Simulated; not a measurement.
# CsTh2Te6 (Amm2): an atom of Te hops into a vacancy

Aim: the barrier for Te5 to jump 3.05 Å into the empty Te site beside it, in a 1×1×1 supercell of CsTh2Te6 (Amm2) with one Te atom removed. Both ends are relaxed, then joined by a climbing-image band.

Method: DFT PBE, scalar-relativistic, plane waves, PAW.

5 further runs of the same task are left out: 5 set aside as unsound or not needed.

### Step 1. The structure to begin with

The cell holds 8 atoms (CsTe5Th2): a = 6.161 Å, b = 13.005 Å, c = 13.005 Å, α = 19.80°, β = 90.00°, γ = 90.00°.

The empty site lies at (1.55, 0.00, 22.71) Å, and Te5 starts at (4.61, 0.00, 22.71) Å.

Structure file:

```
Cs Te Th
1.0
     6.16100    0.00000    0.00000
     0.00000    2.23565   12.81095
     0.00000   -2.23565   12.81095
Cs Te Th
1 5 2
Direct
  0.00000 0.49733 0.49733
  0.00000 0.27241 0.27241
  0.50000 0.72758 0.72758
  0.75069 0.11340 0.11340
  0.74771 0.88630 0.88630
  0.24931 0.11340 0.11340
  0.00000 0.68306 0.68306
  0.50000 0.31693 0.31693
```

The cell is a 1×1×1 repeat of the one that an earlier session relaxed at this level (39.212 Å³/atom, 0.01 GPa).

### Step 2. The supercell without the vacancy, for reference

The input, input.yaml:

```yaml
crystal:
  lattice:
    - [6.1610011768, 0.0, 0.0]
    - [0.0, 2.235650691, 12.8109467795]
    - [0.0, -2.235650691, 12.8109467795]
  atoms:
    - { symbol: Cs, position: [0.0, 0.4973264646, 0.4973264646] }
    - { symbol: Te, position: [0.0, 0.2724147666, 0.2724147666] }
    - { symbol: Te, position: [0.5, 0.7275760484, 0.7275760484] }
    - { symbol: Te, position: [0.7506871674, 0.1133952472, 0.1133952472] }
    - { symbol: Te, position: [0.7477135369, 0.8863016493, 0.8863016493] }
    - { symbol: Te, position: [0.2493128326, 0.1133952472, 0.1133952472] }
    - { symbol: Te, position: [0.2522864631, 0.8863016493, 0.8863016493] }
    - { symbol: Th, position: [0.0, 0.6830596556, 0.6830596556] }
    - { symbol: Th, position: [0.5, 0.3169292818, 0.3169292818] }
basis:
  ecutwfc: 420
  ecutrho_ratio: 4
kpoints:
  mp_grid: { grid: [3, 3, 3] }
hamiltonian:
  xc: pbe
scf:
  occupations: { method: gaussian, width: 0.05 }
output:
  forces: true
  stress: true
  eigenvalues: true
```

Launch:

```
$ dft run input.yaml --threads 8 --pin off --max-ram 12288MiB --backend cpu --events-out ev --progress --plain --runs-dir out
```

Standard output, shortened:

```text
Warning: RAYON_NUM_THREADS=8 ignored (pool sized by the plan → 8); use --threads N
[...]
Pseudopotentials: kind: paw
Pseudopotential: Cs, paw, valence charge 9, recommended cutoff 420 eV (normal), Cs.paw
Pseudopotential: Te, paw, valence charge 16, recommended cutoff 420 eV (normal), Te.paw
Pseudopotential: Th, paw, valence charge 12, recommended cutoff 420 eV (normal), Th.paw
Functional definition: PBE
[...]
Crystal: 9 atoms, lattice volume = 352.912 Å³
Basis set: ecut = 420 eV, 6905 PW (Γ), FFT grids on a1, a2−a3, a3, exchange–correlation on 90×60×180 points (8 copies of the dense FFT grid, shifted against one another)
Bands: 78, of which v1, the nominal top of the filled ones, is band 65 counted from 1 (64 counted from 0)
Symmetry: 4 space group operations
Space group: Amm2 (ITA 38), of the structure as read, at distance tolerance 7.1e-5 Å
k-points: 8 of 27 (time reversal used)
[...]
SCF iter   1: F=—  HF=-74027.337233 eV  |F-HF|=—  |Δ(HF+E_count)|=         —  Δρ=4.35e-3  dr2=4.50e-2  ethr=1.77e-3  ⟨swp⟩=9.2  Hψ=2559  notcnv=0
[...]
SCF iter   9: F=-74027.359941 eV  HF=-74027.359941 eV  |F-HF|=1.89e-8  |Δ(HF+E_count)|=   2.62e-9  Δρ=1.60e-6  dr2=2.67e-8  ethr=7.75e-11  ⟨swp⟩=13.6  Hψ=2570  notcnv=0
[...]
SCF converged after 9 iterations
Free energy (F): -74027.359941 eV
[...]
E sigma→0 (E₀):  -74027.354351 eV
Entropy (-TS):   -0.011181 eV (-1.242 meV/atom)
Fermi energy:    8.658812 eV
[...]
--- Forces (eV/Å), atoms counted from 1 ---
  atom   1  Cs    -0.00000000     0.00000000    -0.01621074
  atom   2  Te    -0.00000000    -0.00000000    -0.03893738
  atom   3  Te    -0.00000000    -0.00000000     0.04102224
  atom   4  Te     0.05678374    -0.00000000     0.03602567
  atom   5  Te    -0.08399876     0.00000000    -0.03721698
  atom   6  Te    -0.05678374     0.00000000     0.03602567
  atom   7  Te     0.08399876    -0.00000000    -0.03721698
  atom   8  Th     0.00000000     0.00000000    -0.05985157
[...]
--- Stress (GPa, compression-positive) ---
        0.903073      -0.000000      -0.000000
       -0.000000      -0.126193       0.000000
       -0.000000       0.000000      -0.120332
  P = ⅓ Tr σ = 0.2188 GPa (2.188 kbar)
--- Band table (eV; the first three rows and the last of 8) ---
[...]
```

Run time: 3.4 s. Hardware: 8 threads of an Arm CPU, shared host; peak memory 1.2 GiB.

Read off: volume 39.212 Å³/atom, pressure 0.22 GPa, metallic.

### Step 3. Relaxing the first end

input.yaml: that of step 2 with these lines changed.

```diff
@@ -12,3 +12,2 @@
     - { symbol: Te, position: [0.2493128326, 0.1133952472, 0.1133952472] }
-    - { symbol: Te, position: [0.2522864631, 0.8863016493, 0.8863016493] }
     - { symbol: Th, position: [0.0, 0.6830596556, 0.6830596556] }
@@ -28 +27,4 @@
   eigenvalues: true
+relax:
+  f_tol: 0.03
+  max_steps: 30
```

Launch:

```
$ dft run input.yaml --threads 8 --pin off --max-ram 12288MiB --backend cpu --events-out ev --progress --plain --runs-dir out
```

Standard output, shortened:

```text
Warning: output.stress: scf.convergence.dr2_threshold = 1e-7 eV (the SCF's general default) is looser than the 8e-10 eV advised for a printed stress (1e-10 eV for each atom of the cell: 8). What an SCF threshold leaves in a stress goes as its square root, and in the free energy as the [...]
Warning: RAYON_NUM_THREADS=8 ignored (pool sized by the plan → 8); use --threads N
[...]
[... 5 set-up lines as earlier in the session ...]
[...]
Crystal: 8 atoms, lattice volume = 352.912 Å³
Basis set: ecut = 420 eV, 6905 PW (Γ), FFT grids on a1, a2−a3, a3, exchange–correlation on 90×60×180 points (8 copies of the dense FFT grid, shifted against one another)
Bands: 68, of which v1, the nominal top of the filled ones, is band 57 counted from 1 (56 counted from 0)
[...]
relax step   1: F+E_penalty+E_count = -67045.95979072 eV  Δ(F+E_penalty+E_count) = +0.000e0 eV  max|allowed force component| = 1.070e0 eV/Å  Δτ_max = 0.0000 Å  (8 SCF iters, dr2 threshold 2.25e-5 eV, accepted)
[...]
relax step   3: F+E_penalty+E_count = -67046.40919719 eV  Δ(F+E_penalty+E_count) = -1.431e-1 eV  max|allowed force component| = 4.063e-1 eV/Å  Δτ_max = 0.1975 Å  (6 SCF iters, dr2 threshold 2.46e-5 eV, accepted)
[...]
relax step   5: F+E_penalty+E_count = -67046.55036303 eV  Δ(F+E_penalty+E_count) = -5.521e-2 eV  max|allowed force component| = 1.911e-1 eV/Å  Δτ_max = 0.2000 Å  (9 SCF iters, dr2 threshold 3.30e-5 eV, accepted)
[...]
relax step   7: F+E_penalty+E_count = -67046.60653459 eV  Δ(F+E_penalty+E_count) = -2.006e-2 eV  max|allowed force component| = 4.271e-2 eV/Å  Δτ_max = 0.2000 Å  (11 SCF iters, dr2 threshold 5.09e-6 eV, accepted)
relax step   8: F+E_penalty+E_count = -67046.60988276 eV  Δ(F+E_penalty+E_count) = -3.348e-3 eV  max|allowed force component| = 3.566e-2 eV/Å  Δτ_max = 0.1242 Å  (13 SCF iters, accepted)
relax step   9: F+E_penalty+E_count = -67046.61034009 eV  Δ(F+E_penalty+E_count) = -4.573e-4 eV  max|allowed force component| = 4.255e-3 eV/Å  Δτ_max = 0.0354 Å  (9 SCF iters, accepted)
```

### Step 4. The log goes on: one Te removed, atoms relaxed

The log, continued:

```text
relax step  10: F+E_penalty+E_count = -67046.61049664 eV  Δ(F+E_penalty+E_count) = -1.565e-4 eV  max|allowed force component| = 5.531e-3 eV/Å  Δτ_max = 0.0365 Å  (10 SCF iters, accepted)
relax step  11: F+E_penalty+E_count = -67046.61061645 eV  Δ(F+E_penalty+E_count) = -1.198e-4 eV  max|allowed force component| = 1.303e-2 eV/Å  Δτ_max = 0.0576 Å  (10 SCF iters, accepted)
SCF iter   1: F=—  HF=-67046.611226 eV  |F-HF|=—  |Δ(HF+E_count)|=         —  Δρ=5.07e-4  dr2=1.97e-3  ethr=1.85e-5  ⟨swp⟩=2.2  Hψ=1125  notcnv=0  defer=57
preconditioner: auto → LDOS  [metal: Δε(μ)=0.053 eV  Ē_g=6.629 eV  σ=0.050 eV  W_gap=0.45  n_scr=72 (ndim 8)  ℏωp=13.3 eV  f_vac=0.149  D(μ)=10.89/eV (n_scr^D=76)  β→1.0]
SCF iter   2: F=—  HF=-67046.611059 eV  |F-HF|=—  |Δ(HF+E_count)|=   1.67e-4  Δρ=3.67e-4  dr2=1.26e-3  ethr=1.74e-6  ⟨swp⟩=3.0  Hψ=1347  notcnv=0  defer=57
SCF iter   3: F=—  HF=-67046.610649 eV  |F-HF|=—  |Δ(HF+E_count)|=   4.09e-4  Δρ=7.96e-5  dr2=5.95e-5  ethr=1.11e-6  ⟨swp⟩=2.0  Hψ=1167  notcnv=0  defer=57
SCF iter   4: F=—  HF=-67046.610640 eV  |F-HF|=—  |Δ(HF+E_count)|=   9.80e-6  Δρ=3.25e-5  dr2=1.00e-5  ethr=5.27e-8  ⟨swp⟩=2.0  Hψ=1171  notcnv=0  defer=57
SCF iter   5: F=—  HF=-67046.610639 eV  |F-HF|=—  |Δ(HF+E_count)|=   9.34e-7  Δρ=2.20e-5  dr2=4.94e-6  ethr=8.85e-9  ⟨swp⟩=2.0  Hψ=874  notcnv=0  defer=57
SCF iter   6: F=—  HF=-67046.610638 eV  |F-HF|=—  |Δ(HF+E_count)|=   2.94e-7  Δρ=1.84e-5  dr2=2.98e-6  ethr=4.37e-9  ⟨swp⟩=2.4  Hψ=869  notcnv=0  defer=57
SCF iter   7: F=—  HF=-67046.610638 eV  |F-HF|=—  |Δ(HF+E_count)|=   4.96e-7  Δρ=1.31e-5  dr2=1.52e-6  ethr=2.64e-9  ⟨swp⟩=2.0  Hψ=970  notcnv=0  defer=57
SCF iter   8: F=—  HF=-67046.610638 eV  |F-HF|=—  |Δ(HF+E_count)|=   3.42e-7  Δρ=5.82e-6  dr2=2.55e-7  ethr=1.34e-9  ⟨swp⟩=2.0  Hψ=798  notcnv=0  defer=57
SCF iter   9: F=-67046.610638 eV  HF=-67046.610638 eV  |F-HF|=1.57e-8  |Δ(HF+E_count)|=   3.90e-8  Δρ=2.22e-6  dr2=3.04e-8  ethr=8.85e-11  ⟨swp⟩=13.6  Hψ=3124  notcnv=0
SCF 12 converged in 9 iterations: F = -67046.610638 eV  dr2 = 3.04e-8
relax step  12: F+E_penalty+E_count = -67046.61063756 eV  Δ(F+E_penalty+E_count) = -2.112e-5 eV  max|allowed force component| = 1.631e-2 eV/Å  Δτ_max = 0.0386 Å  (9 SCF iters, accepted)
SCF converged after 9 iterations
Free energy (F): -67046.610638 eV
Harris-Foulkes:  -67046.610638 eV  (|F-HF|=1.57e-8)
Internal energy: -67046.597005 eV  (E = F + TS)
E sigma→0 (E₀):  -67046.603821 eV
Entropy (-TS):   -0.013632 eV (-1.704 meV/atom)
Fermi energy:    7.769499 eV
--- Per-component energies (eV) ---
  E_band       = -1646.958196
  E_kinetic    = 1492.573390
  E_local      = -12900.255704  (includes V_loc(G=0)·N_el)
  E_nonlocal   = -1199.301988
  E_hartree    = 6989.490469
  E_xc         = -1571.222652
  E_vxc        = -999.174064  (∫ρ·V_xc dr)
  E_paw        = -52479.762194  (= ΣΔE_a)
  E_vpaw       = -2019.777555  (= ΣTr[D̂ρ^β])
  E_aug_tail   = -0.000921  (compensation charges beyond the density's cutoff)
  E_ewald      = -7378.117405
  E_smearing   = -0.013632  (= −TS)
  E_closure    = -0.000000  (closes the sum)
  Σ components = -67046.610638   (vs F -67046.610638, Δ=0.00e0)
--- Forces (eV/Å), atoms counted from 1 ---
  atom   1  Cs    -0.00007637    -0.00000000    -0.00155242
  atom   2  Te     0.00018418    -0.00000000    -0.00332316
  atom   3  Te    -0.00134767     0.00000000    -0.00858452
  atom   4  Te     0.00017649    -0.00000000     0.00105632
  atom   5  Te     0.00056512    -0.00000000    -0.00200429
  atom   6  Te    -0.00133502     0.00000000     0.00148485
  atom   7  Th     0.00075790    -0.00000000    -0.00340171
  atom   8  Th     0.00101548    -0.00000000     0.01631123
  max |Σ_I F_I| component: 5.99e-5 eV/Å
--- Stress (GPa, compression-positive) ---
        0.778364      -0.000000       0.007121
       -0.000000      -0.586251      -0.000000
        0.007121      -0.000000      -1.437925
  P = ⅓ Tr σ = -0.4153 GPa (-4.153 kbar)
--- Band table (eV; the first three rows and the last of 10) ---
  k-point 0: bands = ["-32.9970", "-32.6782", "-29.2335", "-29.2253", "-29.2173", "-29.2135", "-29.2103", "-29.1355", "-29.1348", "-29.1277", "-29.1114", "-29.1104", "-29.0976", "-29.0653", "-29.0627", "-29.0441", "-29.0388", "-29.0339", "-28.9383", "-28.9356", "-28.9332", "-28.9307", "-28.8178", "-28.8111", "-28.8082", "-28.8069", "-28.7940", "-15.4797", "-11.0193", "-10.9980", "-10.8014", "-10.7285", "-10.6068", "-10.5263", "-4.5447", "-3.7916", "-3.3575", "-2.9692", "-2.3173", "-2.2063", "-2.1414", "-1.9647", "2.4048", "3.3388", "3.5658", "4.2701", "4.6193", "4.7157", "4.8876", "5.3839", "5.6719", "5.8147", "6.1470", "6.1702", "6.3486", "6.3643", "7.8222", "8.1573", "8.5393", "8.6304", "8.6464", "8.7277", "8.9135", "8.9282", "8.9358", "9.1086", "9.1176", "9.1319"]
  k-point 1: bands = ["-32.9945", "-32.6755", "-29.2335", "-29.2253", "-29.2172", "-29.2136", "-29.2097", "-29.1358", "-29.1347", "-29.1277", "-29.1115", "-29.1096", "-29.0970", "-29.0649", "-29.0630", "-29.0439", "-29.0389", "-29.0339", "-28.9376", "-28.9358", "-28.9327", "-28.9302", "-28.8180", "-28.8111", "-28.8073", "-28.8070", "-28.7934", "-15.4594", "-11.0068", "-10.9842", "-10.9519", "-10.7444", "-10.6684", "-10.5753", "-4.1703", "-3.6804", "-3.3492", "-2.9636", "-2.4280", "-2.2434", "-2.1998", "-2.0118", "2.6087", "3.5866", "3.8098", "3.9907", "4.2571", "4.5817", "4.6619", "4.9692", "5.1407", "5.5572", "5.6246", "5.7475", "5.8595", "6.1810", "8.3085", "8.4068", "8.5679", "8.5701", "8.7901", "8.8029", "8.8523", "8.9100", "8.9873", "9.0487", "9.1054", "9.1619"]
  k-point 2: bands = ["-32.9970", "-32.6782", "-29.2335", "-29.2253", "-29.2173", "-29.2135", "-29.2103", "-29.1355", "-29.1348", "-29.1277", "-29.1114", "-29.1104", "-29.0976", "-29.0653", "-29.0627", "-29.0441", "-29.0388", "-29.0339", "-28.9383", "-28.9356", "-28.9332", "-28.9307", "-28.8178", "-28.8111", "-28.8082", "-28.8069", "-28.7940", "-15.4797", "-11.0193", "-10.9980", "-10.8014", "-10.7285", "-10.6068", "-10.5263", "-4.5464", "-3.7857", "-3.3550", "-2.9820", "-2.3173", "-2.1992", "-2.1414", "-1.9647", "2.4044", "3.2922", "3.5656", "4.3548", "4.6199", "4.7740", "4.8855", "5.3850", "5.6689", "5.6758", "6.1442", "6.1702", "6.3460", "6.3669", "7.7203", "8.3458", "8.5393", "8.6486", "8.6548", "8.7260", "8.9136", "8.9271", "8.9362", "9.0729", "9.1086", "9.1311"]
  k-point 9: bands = ["-32.9966", "-32.6780", "-29.2344", "-29.2250", "-29.2173", "-29.2135", "-29.2104", "-29.1359", "-29.1275", "-29.1116", "-29.1114", "-29.1104", "-29.0976", "-29.0651", "-29.0587", "-29.0562", "-29.0454", "-29.0427", "-28.9377", "-28.9362", "-28.9326", "-28.9313", "-28.8177", "-28.8111", "-28.8082", "-28.8069", "-28.7940", "-15.4795", "-11.0316", "-11.0174", "-10.8004", "-10.7236", "-10.6266", "-10.5259", "-4.1250", "-3.5553", "-3.3919", "-2.9849", "-2.8503", "-2.2435", "-2.1788", "-2.1405", "3.0973", "3.7368", "4.0187", "4.3539", "4.6324", "4.8405", "4.9790", "4.9824", "5.2826", "5.5431", "5.6784", "5.9565", "6.0839", "6.2334", "7.6216", "7.9813", "8.3053", "8.5835", "8.7034", "8.7498", "8.7733", "8.8588", "8.9034", "9.0190", "9.0668", "9.1270"]
--- Relaxed structure (12 steps of the walk, 12 accepted, 0 SCFs on fresh bases) ---
  F+E_penalty+E_count = -67046.61063756 eV   max|allowed force component| = 1.631e-2 eV/Å
  atoms:
    - { symbol: Cs, position: [0.03243632263787882, 0.49092352556803515, 0.49092352556803515] }
    - { symbol: Te, position: [0.030666777968598166, 0.2777441479431982, 0.2777441479431982] }
    - { symbol: Te, position: [0.5309194673339405, 0.7252247409139833, 0.7252247409139833] }
    - { symbol: Te, position: [0.7794915655137473, 0.11386905607442929, 0.11386905607442929] }
    - { symbol: Te, position: [0.5300713632487665, 0.8969002921074865, 0.8969002921074865] }
    - { symbol: Te, position: [0.28263696281531825, 0.11388916448454897, 0.11388916448454897] }
    - { symbol: Th, position: [0.030941581250838048, 0.6801244282110693, 0.6801244282110693] }
    - { symbol: Th, position: [0.5305494961309125, 0.3117230053972492, 0.3117230053972492] }
```

It took 53 s on 8 threads of an Arm CPU, shared host; peak memory 1.3 GiB.

Relaxation path:

```
step  energy from step 1 (eV/cell)  largest force component (eV/Å)
   1                        0.0000                          1.0696
   2                       -0.3063                          0.6278
   3                       -0.4494                          0.4063
   4                       -0.5354                          0.2808
   5                       -0.5906                          0.1911
   6                       -0.6267                          0.1167
   7                       -0.6467                          0.0427
   8                       -0.6501                          0.0357
   9                       -0.6505                          0.0043
  10                       -0.6507                          0.0055
  11                       -0.6508                          0.0130
  12                       -0.6508                          0.0163
```

Step 1 is the start.

The atom that moved most is Te5, by 1.37 Å.

### Step 5. Relaxing the second end

Te5 now sits on the site that was empty.

input.yaml: that of step 3 with these lines changed.

```diff
@@ -10,3 +10,3 @@
     - { symbol: Te, position: [0.7506871674, 0.1133952472, 0.1133952472] }
-    - { symbol: Te, position: [0.7477135369, 0.8863016493, 0.8863016493] }
+    - { symbol: Te, position: [0.2522864631, 0.8863016493, 0.8863016493] }
     - { symbol: Te, position: [0.2493128326, 0.1133952472, 0.1133952472] }
```

Launch:

```
$ dft run input.yaml --threads 8 --pin off --max-ram 12288MiB --backend cpu --events-out ev --progress --plain --runs-dir out
```

Standard output, shortened:

```text
Warning: output.stress: scf.convergence.dr2_threshold = 1e-7 eV (the SCF's general default) is looser than the 8e-10 eV advised for a printed stress (1e-10 eV for each atom of the cell: 8). What an SCF threshold leaves in a stress goes as its square root, and in the free energy as the [...]
Warning: RAYON_NUM_THREADS=8 ignored (pool sized by the plan → 8); use --threads N
[...]
[... 5 set-up lines as earlier in the session ...]
[...]
Crystal: 8 atoms, lattice volume = 352.912 Å³
Basis set: ecut = 420 eV, 6905 PW (Γ), FFT grids on a1, a2−a3, a3, exchange–correlation on 90×60×180 points (8 copies of the dense FFT grid, shifted against one another)
Bands: 68, of which v1, the nominal top of the filled ones, is band 57 counted from 1 (56 counted from 0)
[...]
relax step   1: F+E_penalty+E_count = -67045.95979122 eV  Δ(F+E_penalty+E_count) = +0.000e0 eV  max|allowed force component| = 1.070e0 eV/Å  Δτ_max = 0.0000 Å  (8 SCF iters, dr2 threshold 2.25e-5 eV, accepted)
[...]
relax step   3: F+E_penalty+E_count = -67046.40920043 eV  Δ(F+E_penalty+E_count) = -1.431e-1 eV  max|allowed force component| = 4.063e-1 eV/Å  Δτ_max = 0.1975 Å  (6 SCF iters, dr2 threshold 2.46e-5 eV, accepted)
[...]
relax step   5: F+E_penalty+E_count = -67046.55037444 eV  Δ(F+E_penalty+E_count) = -5.522e-2 eV  max|allowed force component| = 1.911e-1 eV/Å  Δτ_max = 0.2000 Å  (9 SCF iters, dr2 threshold 3.30e-5 eV, accepted)
[...]
relax step   7: F+E_penalty+E_count = -67046.60652926 eV  Δ(F+E_penalty+E_count) = -2.007e-2 eV  max|allowed force component| = 4.275e-2 eV/Å  Δτ_max = 0.2000 Å  (11 SCF iters, dr2 threshold 5.10e-6 eV, accepted)
relax step   8: F+E_penalty+E_count = -67046.60988323 eV  Δ(F+E_penalty+E_count) = -3.354e-3 eV  max|allowed force component| = 3.573e-2 eV/Å  Δτ_max = 0.1244 Å  (13 SCF iters, accepted)
relax step   9: F+E_penalty+E_count = -67046.61034115 eV  Δ(F+E_penalty+E_count) = -4.579e-4 eV  max|allowed force component| = 4.245e-3 eV/Å  Δτ_max = 0.0353 Å  (9 SCF iters, accepted)
```

(Part 1 of 2 ends here.)
